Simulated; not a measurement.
# BN: Cl on a N site

What does Cl on a N site do to the electrons of BN? The defect is relaxed in a supercell and its densities are compared with the perfect crystal's.

Computed with an electronic-structure code (DFT PBE, scalar-relativistic, plane waves, PAW, unless a step's input says otherwise).

## 1. The structure to begin with

Symmetry: P6_3mc, No. 186, hexagonal system. The conventional cell has a = 2.554 Å, b = 2.554 Å, c = 4.227 Å, α = 90.00°, β = 90.00°, γ = 120.00°. Around B (site symmetry 3m) lie 4 N at 1.57 to 1.58 Å. N (site symmetry 3m) is surrounded by 4 B at 1.57 to 1.58 Å.

Structure file:

```cif
data_structure
_symmetry_space_group_name_H-M 'P 1'
_symmetry_Int_Tables_number 1
_cell_length_a 6.1183
_cell_length_b 6.1183
_cell_length_c 8.7504
_cell_angle_alpha 109.494
_cell_angle_beta 109.494
_cell_angle_gamma 92.605
_cell_volume 286.52
loop_
_atom_site_label
_atom_site_type_symbol
_atom_site_fract_x
_atom_site_fract_y
_atom_site_fract_z
_atom_site_occupancy
B1 B 0.66680 0.33347 0.00000 1
B2 B 0.16680 0.83347 0.00000 1
B3 B 0.83347 0.00014 0.83333 1
B4 B 0.33347 0.50014 0.83333 1
B5 B 0.00014 0.66680 0.66667 1
B6 B 0.50014 0.16680 0.66667 1
B7 B 0.16681 0.33347 0.50000 1
B8 B 0.66680 0.83347 0.50000 1
B9 B 0.33347 0.00014 0.33333 1
B10 B 0.83347 0.50014 0.33333 1
B11 B 0.50014 0.66680 0.16667 1
B12 B 0.00014 0.16680 0.16667 1
B13 B 0.58347 0.91680 0.00000 1
B14 B 0.08347 0.41680 0.00000 1
B15 B 0.75014 0.58347 0.83333 1
B16 B 0.25014 0.08347 0.83333 1
B17 B 0.91680 0.25014 0.66667 1
B18 B 0.41680 0.75014 0.66667 1
B19 B 0.08347 0.91680 0.50000 1
B20 B 0.58347 0.41680 0.50000 1
B21 B 0.25014 0.58347 0.33333 1
B22 B 0.75014 0.08347 0.33333 1
B23 B 0.41680 0.25014 0.16667 1
B24 B 0.91680 0.75014 0.16667 1
N1 N 0.85403 0.52070 0.00000 1
N2 N 0.35403 0.02070 0.00000 1
N3 N 0.02070 0.18736 0.83333 1
N4 N 0.52070 0.68736 0.83333 1
N5 N 0.18736 0.85403 0.66667 1
N6 N 0.68736 0.35403 0.66667 1
N7 N 0.35403 0.52070 0.50000 1
N8 N 0.85403 0.02070 0.50000 1
N9 N 0.52070 0.18736 0.33333 1
N10 N 0.02070 0.68736 0.33333 1
N11 N 0.68736 0.85403 0.16667 1
N12 N 0.18736 0.35403 0.16667 1
N13 N 0.77070 0.10403 0.00000 1
N14 N 0.27070 0.60403 0.00000 1
N15 N 0.93736 0.77070 0.83333 1
N16 N 0.43736 0.27070 0.83333 1
N17 N 0.10403 0.43736 0.66667 1
N18 N 0.60403 0.93736 0.66667 1
N19 N 0.27070 0.10403 0.50000 1
N20 N 0.77070 0.60403 0.50000 1
N21 N 0.43736 0.77070 0.33333 1
N22 N 0.93736 0.27070 0.33333 1
N23 N 0.60403 0.43736 0.16667 1
N24 N 0.10403 0.93736 0.16667 1
```

The runs take a perfect supercell of 48 atoms; the defect goes to fractional position (0.854, 0.521, 0.000).

## 2. The perfect supercell

File input.yaml:

```yaml
crystal:
  lattice:
    - [-3.830909, 2.211777, -4.226855]
    - [3.830909, -2.211777, -4.226855]
    - [-3.830909, -6.63533, 4.226855]
  atoms:
    - { symbol: B, position: [0.666805, 0.333471, 0.0] }
    - { symbol: B, position: [0.166805, 0.833471, 0.0] }
    - { symbol: B, position: [0.833472, 0.000138, 0.833333] }
    - { symbol: B, position: [0.333472, 0.500138, 0.833333] }
    - { symbol: B, position: [0.000138, 0.666804, 0.666667] }
    - { symbol: B, position: [0.500138, 0.166804, 0.666667] }
    - { symbol: B, position: [0.166805, 0.333471, 0.5] }
    - { symbol: B, position: [0.666805, 0.833471, 0.5] }
    - { symbol: B, position: [0.333472, 0.000138, 0.333333] }
    - { symbol: B, position: [0.833472, 0.500138, 0.333333] }
    - { symbol: B, position: [0.500138, 0.666804, 0.166667] }
    - { symbol: B, position: [0.000138, 0.166804, 0.166667] }
    - { symbol: B, position: [0.583471, 0.916805, 0.0] }
    - { symbol: B, position: [0.083471, 0.416805, 0.0] }
    - { symbol: B, position: [0.750138, 0.583472, 0.833333] }
    - { symbol: B, position: [0.250138, 0.083472, 0.833333] }
    - { symbol: B, position: [0.916804, 0.250138, 0.666667] }
    - { symbol: B, position: [0.416804, 0.750138, 0.666667] }
    - { symbol: B, position: [0.083471, 0.916805, 0.5] }
    - { symbol: B, position: [0.583471, 0.416805, 0.5] }
    - { symbol: B, position: [0.250138, 0.583472, 0.333333] }
    - { symbol: B, position: [0.750138, 0.083472, 0.333333] }
    - { symbol: B, position: [0.416804, 0.250138, 0.166667] }
    - { symbol: B, position: [0.916804, 0.750138, 0.166667] }
    - { symbol: "N", position: [0.854029, 0.520695, 0.0] }
    - { symbol: "N", position: [0.354029, 0.020695, 0.0] }
    - { symbol: "N", position: [0.020696, 0.187362, 0.833333] }
    - { symbol: "N", position: [0.520696, 0.687362, 0.833333] }
    - { symbol: "N", position: [0.187362, 0.854028, 0.666667] }
    - { symbol: "N", position: [0.687362, 0.354028, 0.666667] }
    - { symbol: "N", position: [0.354029, 0.520695, 0.5] }
    - { symbol: "N", position: [0.854029, 0.020695, 0.5] }
    - { symbol: "N", position: [0.520696, 0.187362, 0.333333] }
    - { symbol: "N", position: [0.020696, 0.687362, 0.333333] }
    - { symbol: "N", position: [0.687362, 0.854028, 0.166667] }
    - { symbol: "N", position: [0.187362, 0.354028, 0.166667] }
    - { symbol: "N", position: [0.770695, 0.104029, 0.0] }
    - { symbol: "N", position: [0.270695, 0.604029, 0.0] }
    - { symbol: "N", position: [0.937362, 0.770696, 0.833333] }
    - { symbol: "N", position: [0.437362, 0.270696, 0.833333] }
    - { symbol: "N", position: [0.104028, 0.437362, 0.666667] }
    - { symbol: "N", position: [0.604028, 0.937362, 0.666667] }
    - { symbol: "N", position: [0.270695, 0.104029, 0.5] }
    - { symbol: "N", position: [0.770695, 0.604029, 0.5] }
    - { symbol: "N", position: [0.437362, 0.770696, 0.333333] }
    - { symbol: "N", position: [0.937362, 0.270696, 0.333333] }
    - { symbol: "N", position: [0.604028, 0.437362, 0.166667] }
    - { symbol: "N", position: [0.104028, 0.937362, 0.166667] }
basis:
  ecutwfc: 420
  fft_grid_basis: typed
kpoints:
  mp_grid: { grid: [2, 2, 2] }
hamiltonian:
  xc: pbe
  pseudopotentials: { kind: paw }
scf:
  occupations: { method: gaussian, width: 0.05 }
output:
  forces: true
  stress: false
  eigenvalues: true
  bader: false
  write_density: true
  volumetric_format: npy
```

Run with:

```
$ dft run input.yaml --threads 4 --pin off --max-ram 10240MiB --backend cpu --events-out ev --progress --plain --runs-dir out
```

What it wrote, shortened:

```text
Warning: the atoms were moved onto the symmetric positions of the space group found under crystal.symmetry.tolerance 1.0e-5 (fractional; no operation is sought that the atoms, as they stand in a round, miss by more than twice it, and no atom is moved by as much as it), and the run uses [...]
Warning: RAYON_NUM_THREADS=4 ignored (pool sized by the plan → 4); use --threads N
[...]
Pseudopotentials: kind: paw
Pseudopotential: B, paw, valence charge 3, recommended cutoff 420 eV (normal), B.paw
Pseudopotential: N, paw, valence charge 5, recommended cutoff 420 eV (normal), N.paw
Functional definition: PBE
[...]
Crystal: 48 atoms, lattice volume = 286.517 Å³
Basis set: ecut = 420 eV, 5613 PW (Γ), exchange–correlation on 90×90×120 points (8 copies of the dense FFT grid, shifted against one another)
[...]
SCF iter   1: F=—  HF=-13013.786886 eV  |F-HF|=—  |Δ(HF+E_count)|=         —  Δρ=2.78e-3  dr2=1.16e-2  ethr=1.77e-3  ⟨swp⟩=6.0  Hψ=2978  notcnv=0  defer=90
[...]
SCF iter   6: F=-13013.790987 eV  HF=-13013.790987 eV  |F-HF|=2.12e-9  |Δ(HF+E_count)|=   4.76e-8  Δρ=9.18e-7  dr2=1.62e-9  ethr=2.33e-11  ⟨swp⟩=8.0  Hψ=2033  notcnv=0
[...]
SCF converged after 6 iterations
Free energy (F): -13013.790987 eV
[...]
E sigma→0 (E₀):  -13013.790987 eV
Fermi energy:    13.774957 eV
[...]
--- Forces (eV/Å), atoms counted from 1 ---
  atom   1  B     -0.00120093     0.00069336     0.01582908
  atom   2  B     -0.00120093     0.00069336     0.01582908
  atom   3  B     -0.00120093     0.00069336     0.01582908
  atom   4  B     -0.00120093     0.00069336     0.01582908
  atom   5  B     -0.00120093     0.00069336     0.01582908
  atom   6  B     -0.00120093     0.00069336     0.01582908
  atom   7  B     -0.00120093     0.00069336     0.01582908
  atom   8  B     -0.00120093     0.00069336     0.01582908
[...]
--- Band table (eV; the first three rows and the last of 5) ---
[...]
```

Wall time 5 s (4 threads of Arm Neoverse N1, shared host); peak memory 1.2 GiB.

## 3. Relaxing the defect cell


File input.yaml:

```yaml
crystal:
  lattice:
    - [-3.830909, 2.211777, -4.226855]
    - [3.830909, -2.211777, -4.226855]
    - [-3.830909, -6.63533, 4.226855]
  atoms:
    - { symbol: B, position: [0.6674808778, 0.3361067346, 0.0046031151], spin: 0.5 }
    - { symbol: B, position: [0.1667148886, 0.8316336767, 0.0005436113] }
    - { symbol: B, position: [0.833472, 0.000138, 0.833333] }
    - { symbol: B, position: [0.333472, 0.500138, 0.833333] }
    - { symbol: B, position: [0.000138, 0.666804, 0.666667] }
    - { symbol: B, position: [0.494763372, 0.1656352301, 0.6632050247] }
    - { symbol: B, position: [0.166805, 0.333471, 0.5] }
    - { symbol: B, position: [0.666805, 0.833471, 0.5] }
    - { symbol: B, position: [0.333472, 0.000138, 0.333333] }
    - { symbol: B, position: [0.8271481032, 0.4991144587, 0.3276848517] }
    - { symbol: B, position: [0.5011554916, 0.6681940369, 0.1682569657] }
    - { symbol: B, position: [-0.002397452, 0.159188484, 0.1676103217] }
    - { symbol: B, position: [0.5831858621, 0.9148121447, 0.0039043489] }
    - { symbol: B, position: [0.0906693819, 0.4134479721, 0.0026109011], spin: 0.5 }
    - { symbol: B, position: [0.7487770855, 0.5759917223, 0.8298307402], spin: 0.5 }
    - { symbol: B, position: [0.250138, 0.083472, 0.833333] }
    - { symbol: B, position: [0.9129466193, 0.2441758226, 0.6658814457] }
    - { symbol: B, position: [0.416804, 0.750138, 0.666667] }
    - { symbol: B, position: [0.083471, 0.916805, 0.5] }
    - { symbol: B, position: [0.583471, 0.416805, 0.5] }
    - { symbol: B, position: [0.2422393144, 0.5775934911, 0.3316516929] }
    - { symbol: B, position: [0.750138, 0.083472, 0.333333] }
    - { symbol: B, position: [0.416804, 0.250138, 0.166667] }
    - { symbol: B, position: [0.9194575683, 0.7468006496, 0.1639203523], spin: 0.5 }
    - { symbol: Cl, position: [0.8582550852, 0.5263903603, 0.0069018897], spin: 0.5 }
    - { symbol: "N", position: [0.354029, 0.020695, 0.0] }
    - { symbol: "N", position: [0.0203814064, 0.2022969539, 0.8361453544] }
    - { symbol: "N", position: [0.5122692302, 0.6879118291, 0.8317827789] }
    - { symbol: "N", position: [0.187362, 0.854028, 0.666667] }
    - { symbol: "N", position: [0.6791685052, 0.3503761414, 0.6609789241] }
    - { symbol: "N", position: [0.354029, 0.520695, 0.5] }
    - { symbol: "N", position: [0.854029, 0.020695, 0.5] }
    - { symbol: "N", position: [0.520696, 0.187362, 0.333333] }
    - { symbol: "N", position: [0.0135844066, 0.6878983215, 0.3356167879] }
    - { symbol: "N", position: [0.6972492154, 0.857314704, 0.1726656474] }
    - { symbol: "N", position: [0.1914156146, 0.3499383641, 0.1728984597] }
    - { symbol: "N", position: [0.7599532716, 0.098713118, 0.0016862276] }
    - { symbol: "N", position: [0.270463814, 0.6040562703, -0.0007370808] }
    - { symbol: "N", position: [0.9390156897, 0.7743751779, 0.8363165645] }
    - { symbol: "N", position: [0.4352402879, 0.2767472118, 0.8312239606] }
    - { symbol: "N", position: [0.104028, 0.437362, 0.666667] }
    - { symbol: "N", position: [0.604028, 0.937362, 0.666667] }
    - { symbol: "N", position: [0.270695, 0.104029, 0.5] }
    - { symbol: "N", position: [0.770695, 0.604029, 0.5] }
    - { symbol: "N", position: [0.437362, 0.770696, 0.333333] }
    - { symbol: "N", position: [0.937362, 0.270696, 0.333333] }
    - { symbol: "N", position: [0.6009510854, 0.4415612611, 0.1647044278] }
    - { symbol: "N", position: [0.1081917938, 0.9273614816, 0.1759074464] }
magnetization:
  spin_polarized: true
basis:
  ecutwfc: 420
  fft_grid_basis: typed
kpoints:
  mp_grid: { grid: [2, 2, 2] }
hamiltonian:
  xc: pbe
  pseudopotentials: { kind: paw }
scf:
  occupations: { method: gaussian, width: 0.05 }
output:
  forces: true
  stress: false
  eigenvalues: false
  bader: false
  write_density: false
  volumetric_format: npy
  populations: true
relax:
  adjacent_minimum: "off"
  max_steps: 30
  f_tol: 0.05
```

Run with:

```
$ dft run input.yaml --threads 4 --pin off --max-ram 10240MiB --backend cpu --events-out ev --progress --plain --runs-dir out
```

What it wrote:

```text
settings of this run that can trade accuracy for cost: output.eigenvalues: false. Do not mix this run's numbers with those of runs without the same settings; the input reference describes each key
Warning: RAYON_NUM_THREADS=4 ignored (pool sized by the plan → 4); use --threads N
Engine: dft, aarch64-unknown-linux-gnu
[... 2 set-up lines as earlier in the session ...]
Pseudopotential: Cl, paw, valence charge 7, recommended cutoff 420 eV (normal), Cl.paw
[... 2 set-up lines as earlier in the session ...]
  parameter kappa = 0.804
  parameter beta = 0.06672455060314922
  exchange = pbe_x(kappa = kappa, mu = beta*pi^2/3)
  correlation = pbe_c(beta = beta)
Crystal: 48 atoms, lattice volume = 286.517 Å³
Basis set: ecut = 420 eV, 5613 PW (Γ), exchange–correlation on 90×90×120 points (8 copies of the dense FFT grid, shifted against one another)
Bands: 147, of which v1, the nominal top of the filled ones, is band 97 counted from 1 (96 counted from 0)
Symmetry: 1 space group operations
Space group: P1 (ITA 1), of the structure as read, at distance tolerance 6.6e-5 Å
Magnetic group: BNS 1.1 (UNI 1), of the structure as read, at distance tolerance 6.6e-5 Å
k-points: 8
Non-local potential: B, projectors of the file, l = 0: 2, l = 1: 2, l = 2: 1
Non-local potential: Cl, projectors of the file, l = 0: 2, l = 1: 2, l = 2: 2
Non-local potential: N, projectors of the file, l = 0: 2, l = 1: 2, l = 2: 1
PAW form: soft (Blöchl's): semilocal exchange-correlation on the pseudo side does not see the compensation charge
PAW one-centre angular grid: B, 110 points (default); XC on 64 Gauss nodes
PAW one-centre angular grid: Cl, 110 points (default); XC on 64 Gauss nodes
PAW one-centre angular grid: N, 110 points (default); XC on 64 Gauss nodes
Initial density: superposition of atomic densities (chi_scale 0.1, normalization cell, long waves kept (reshape's long-wave potential 0.07 eV rms))
Starting moments: Σ|m| = 2.5 μB on 5 of 48 sites
Initial wavefunctions: pseudopotential atomic-orbital guess
Functional: x = pbe(κ = 0.804, μ = 0.2195149727645171), c = pbe(β = 0.06672455060314922)
SCF iter   1: F=—  HF=-13707.364978 eV  |F-HF|=—  |Δ(HF+E_count)|=         —  Δρ=7.35e-2 (↑7.35e-2 ↓7.30e-2)  dr2=5.37e1  dr2_m=1.50e-1  M=1.312 μB ∫|m|=1.373 μB  β_m=0.30  ethr=3.10e-3  ⟨swp⟩=6.0  Hψ=9886  notcnv=0  defer=371
preconditioner: auto → Kerker (q_TF=auto, 2.557 Å⁻¹)  [metal: Δε(μ)=0.017 eV  Ē_g=17.865 eV  σ=0.050 eV  W_gap=0.19  n_scr=78 (ndim 8)  ℏωp=30.6 eV  f_vac=0.000  D(μ)=8.62/eV (n_scr^D=68)]
spin=Collinear: Kerker preconditioning applied to the charge; magnetization (m = ρ↑ − ρ↓) channel mixes plain (no charge-response kernel on spin).
SCF iter   2: F=—  HF=-13697.487529 eV  |F-HF|=—  |Δ(HF+E_count)|=    9.88e0  Δρ=4.91e-2 (↑4.91e-2 ↓4.89e-2)  dr2=2.39e1  dr2_m=8.39e-2  M=1.228 μB ∫|m|=1.291 μB  β_m=0.30  ethr=3.10e-3  ⟨swp⟩=2.6  Hψ=3988  notcnv=0  defer=699
preconditioner: auto → Resta (q_TF=auto, 2.557 Å⁻¹)  ε∞=4.0  [insulator: Δε(μ)=0.067 eV  Ē_g=17.641 eV  σ=0.050 eV  W_gap=0.64  n_scr=78 (ndim 8)  ℏωp=30.6 eV  f_vac=0.000  D(μ)=6.59/eV (n_scr^D=32)  ε∞_Penn≈4.0]
spin=Collinear: Resta preconditioning applied to the charge; magnetization (m = ρ↑ − ρ↓) channel mixes plain (no charge-response kernel on spin).
SCF iter   3: F=—  HF=-13690.705350 eV  |F-HF|=—  |Δ(HF+E_count)|=    6.78e0  Δρ=2.03e-2 (↑1.98e-2 ↓2.03e-2)  dr2=2.89e0  dr2_m=4.57e-2  M=1.223 μB ∫|m|=1.285 μB  β_m=0.30  ethr=3.10e-3  ⟨swp⟩=3.9  Hψ=3638  notcnv=0  defer=700
SCF iter   4: F=—  HF=-13690.194797 eV  |F-HF|=—  |Δ(HF+E_count)|=   5.11e-1  Δρ=5.31e-3 (↑5.18e-3 ↓5.31e-3)  dr2=1.25e-1  dr2_m=2.75e-2  M=1.270 μB ∫|m|=1.320 μB  β_m=0.30  ethr=1.49e-3  ⟨swp⟩=3.9  Hψ=4408  notcnv=0  defer=692
[... 122 lines left out ...]
    - { symbol: B, position: [0.08488333937818898, 0.9207955750861209, 0.5040361391498704] }
    - { symbol: B, position: [0.5815074474852187, 0.4176005473890751, 0.4973824132951803] }
    - { symbol: B, position: [0.2508711224320655, 0.585329460646542, 0.334058766535377] }
    - { symbol: B, position: [0.750604823564365, 0.08794294907378342, 0.33740641717198844] }
    - { symbol: B, position: [0.4165779924381291, 0.24586516826401833, 0.17111393908935013] }
    - { symbol: B, position: [0.9297544237743135, 0.7920854445926803, 0.19709872508594944] }
    - { symbol: Cl, position: [0.8383270560757266, 0.5057684086299965, 0.0003863583978915841] }
    - { symbol: N, position: [0.3517055441616993, 0.015044699688622931, 0.0006257721932394072] }
    - { symbol: N, position: [0.022007997327581907, 0.1834775454744128, 0.8321092165192707] }
    - { symbol: N, position: [0.514383123873158, 0.6869348117720666, 0.8283522951260649] }
    - { symbol: N, position: [0.185336409107289, 0.8512150396313816, 0.6653121806348924] }
    - { symbol: N, position: [0.683935987657847, 0.35328800707615327, 0.6614272126707773] }
    - { symbol: N, position: [0.35198928751010483, 0.5204752627709535, 0.49858282703678275] }
    - { symbol: N, position: [0.8541252653845044, 0.022527410634583772, 0.5023243024156693] }
    - { symbol: N, position: [0.5203631022618509, 0.18577275367347548, 0.3355239519209084] }
    - { symbol: N, position: [0.022882552166548636, 0.6923244861332198, 0.33935781936588927] }
    - { symbol: N, position: [0.6871738224978502, 0.8586210008514323, 0.17278801975911676] }
    - { symbol: N, position: [0.1904421824197353, 0.35147181386303084, 0.16900845686312205] }
    - { symbol: N, position: [0.7653862825585295, 0.0927190074027251, 0.0005712340428799811] }
    - { symbol: N, position: [0.27760010785180605, 0.6028002007459357, 0.000593782189279371] }
    - { symbol: N, position: [0.9359210554197628, 0.7731653009149096, 0.829604610616593] }
    - { symbol: N, position: [0.4264280469503712, 0.26082945272799485, 0.8301109117830016] }
    - { symbol: N, position: [0.10348704789142665, 0.43752459280278644, 0.6670734164952329] }
    - { symbol: N, position: [0.602960649077746, 0.938296543253588, 0.6662865431805807] }
    - { symbol: N, position: [0.2709523928605803, 0.10542992424474039, 0.501892649339172] }
    - { symbol: N, position: [0.7697217549247137, 0.6040778905748647, 0.4990887097904736] }
    - { symbol: N, position: [0.4368678057031875, 0.7708494860055594, 0.33404206672543374] }
    - { symbol: N, position: [0.9369985255092137, 0.2723916955801262, 0.33472927534648955] }
    - { symbol: N, position: [0.5966704817835832, 0.4313525296894252, 0.1713683692109171] }
    - { symbol: N, position: [0.10616036332514017, 0.9430424503143756, 0.17112095807492766] }
--- Löwdin populations: 48 sites ---
  site symbol       q [e]    m [muB]
     0      B      2.8022     0.0159
     1      B      2.6974     0.0124
     2      B      2.6925     0.0079
     3      B      2.6929    -0.0003
     4      B      2.6845     0.0046
     5      B      2.6926     0.0082
     6      B      2.6835     0.0005
     7      B      2.6832     0.0008
     8      B      2.6847     0.0034
     9      B      2.6912     0.0064
    10      B      2.6931    -0.0004
    11      B      2.6916     0.0061
    12      B      2.6777     0.0002
    13      B      2.8763    -0.0178
    14      B      2.8751     0.1698
    15      B      2.6906     0.0031
    16      B      2.6780     0.0005
    17      B      2.6898     0.0088
    18      B      2.6879     0.0031
    19      B      2.6875     0.0057
    20      B      2.6786     0.0002
    21      B      2.6895     0.0055
    22      B      2.6915     0.0033
    23      B      2.8513     0.0999
    24     Cl      6.2141     0.0441
    25      N      5.3006    -0.0008
    26      N      5.2832     0.0035
    27      N      5.2820    -0.0012
    28      N      5.2874     0.0032
    29      N      5.2841    -0.0000
    30      N      5.2888     0.0020
    31      N      5.2888     0.0007
    32      N      5.2876     0.0032
    33      N      5.2845     0.0005
    34      N      5.2828    -0.0009
    35      N      5.2829     0.0030
    36      N      5.2949     0.0014
    37      N      5.2706     0.0006
    38      N      5.2784    -0.0047
    39      N      5.2904     0.0128
    40      N      5.2926     0.0007
    41      N      5.2862     0.0025
    42      N      5.2897     0.0012
    43      N      5.2884     0.0019
    44      N      5.2923     0.0006
    45      N      5.2871     0.0016
    46      N      5.2897     0.0116
    47      N      5.2809    -0.0017
  spilling = 0.005304 (of n_electrons = 194.000000)
settings of this run that can trade accuracy for cost: output.eigenvalues: false. Do not mix this run's numbers with those of runs without the same settings; the input reference describes each key
```

Wall time 4.8 min (4 threads of Arm Neoverse N1, shared host); peak memory 1.5 GiB.

| step | energy from step 1 (eV) | largest force component (eV/Å) |
| --- | --- | --- |
| 1 | 0.000 | 12.970 |
| 2 | -3.340 | 7.743 |
| 3 | -5.502 | 3.180 |
| 4 | -5.938 | 1.075 |
| 5 | -5.984 | 0.217 |
| 6 | -5.987 | 0.103 |
| 7 | -5.988 | 0.016 |
| 8 | -5.988 | 0.006 |
| 9 | -5.988 | 0.002 |
| 10 | -5.988 | 0.002 |
| 11 | -5.988 | 0.001 |
| 12 | -5.988 | 0.001 |
| 13 | -5.988 | 0.002 |

(Part 1 of 3 ends here.)
